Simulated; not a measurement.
# Ti8Al8C: the cost of one run

Method: DFT PBEsol, scalar-relativistic, plane waves, PAW.

## Step 1: The system as given

It takes space group P4mm (No. 99, tetragonal). The conventional cell has a = 5.675 Å, b = 5.675 Å, c = 24.349 Å, α = 90.00°, β = 90.00°, γ = 90.00°. Al (site symmetry 4mm) is surrounded by 4 Al at 2.84 Å and 4 Ti at 2.85 Å. Around Al (site symmetry 2mm) lie 4 Al at 2.84 Å and 4 Ti at 2.85 Å. Around Ti (site symmetry m) lie 4 Ti at 2.84 Å and 8 Al at 2.85 Å. Al (site symmetry 4mm) has 4 Al at 2.84 Å and 8 Ti at 2.85 Å as nearest neighbours. Al (site symmetry 2mm) has 4 Al at 2.84 Å and 8 Ti at 2.85 Å as nearest neighbours. Ti (site symmetry m) has 1 C at 2.37 Å as nearest neighbours. Only part of the 9 independent sites is listed.

Coordinates:

```
CELL_PARAMETERS angstrom
5.67460 0.00000 0.00000
0.00000 5.67460 0.00000
0.00000 0.00000 24.34865
ATOMIC_POSITIONS crystal
Al 0.25000 0.25000 0.34910
Al 0.25000 0.75000 0.34910
Al 0.75000 0.25000 0.34910
Al 0.75000 0.75000 0.34910
Ti 0.00000 0.00000 0.43245
Ti 0.00000 0.50000 0.43245
Ti 0.50000 0.00000 0.43245
Ti 0.50000 0.50000 0.43245
Al 0.25000 0.25000 0.51580
Al 0.25000 0.75000 0.51580
Al 0.75000 0.25000 0.51580
Al 0.75000 0.75000 0.51580
Ti 0.00000 0.00000 0.59916
Ti 0.00000 0.50000 0.59916
Ti 0.50000 0.00000 0.59916
Ti 0.50000 0.50000 0.59916
C 0.25000 0.25000 0.65090
```

Slab cut from the bulk at the bulk's listed lattice constants, lower half held.

## Step 2: Relaxing the atoms

File input.yaml:

```yaml
crystal:
  lattice:
    - [5.6746, 0.0, 0.0]
    - [0.0, 5.6746, 0.0]
    - [0.0, 0.0, 24.3486500646]
  atoms:
    - { symbol: Al, position: [0.25, 0.25, 0.3490953288] }
    - { symbol: Al, position: [0.25, 0.75, 0.3490953288] }
    - { symbol: Al, position: [0.75, 0.25, 0.3490953288] }
    - { symbol: Al, position: [0.75, 0.75, 0.3490953288] }
    - { symbol: Ti, position: [0.0, 0.0, 0.4324490234] }
    - { symbol: Ti, position: [0.0, 0.5, 0.4324490234] }
    - { symbol: Ti, position: [0.5, 0.0, 0.4324490234] }
    - { symbol: Ti, position: [0.5, 0.5, 0.4324490234] }
    - { symbol: Al, position: [0.25, 0.25, 0.5158027279] }
    - { symbol: Al, position: [0.25, 0.75, 0.5158027279] }
    - { symbol: Al, position: [0.75, 0.25, 0.5158027279] }
    - { symbol: Al, position: [0.75, 0.75, 0.5158027279] }
    - { symbol: Ti, position: [0.0, 0.0, 0.5991564225] }
    - { symbol: Ti, position: [0.0, 0.5, 0.5991564225] }
    - { symbol: Ti, position: [0.5, 0.0, 0.5991564225] }
    - { symbol: Ti, position: [0.5, 0.5, 0.5991564225] }
    - { symbol: C, position: [0.25, 0.25, 0.6509046712], spin: 2.0 }
basis:
  ecutwfc: 420.0
  fft_grid_basis: typed
kpoints:
  mp_grid: { grid: [5, 5, 1] }
hamiltonian:
  xc: pbesol
  pseudopotentials: { kind: paw }
scf:
  occupations: { method: gaussian, width: 0.1 }
output:
  forces: true
  eigenvalues: true
  populations: true
efield:
  axis: 3
  dipole_correction: true
  ramp_width: 0.04
magnetization:
  spin_polarized: true
relax:
  adjacent_minimum: "off"
  f_tol: 0.04
  max_steps: 40
  constraints: [{ sites: [0, 1, 2, 3, 4, 5, 6, 7] }]
```

Run with:

```console
$ dft run input.yaml --threads 2 --pin off --max-ram 4423MiB --backend cpu --events-out ev --progress --plain --runs-dir out
```

**Question.** How long does this run take on 2 threads of AMD EPYC 7R43 (Zen 3), shared host, and how much memory does it need?

About 8.6 min, with a peak of 1.5 GiB.
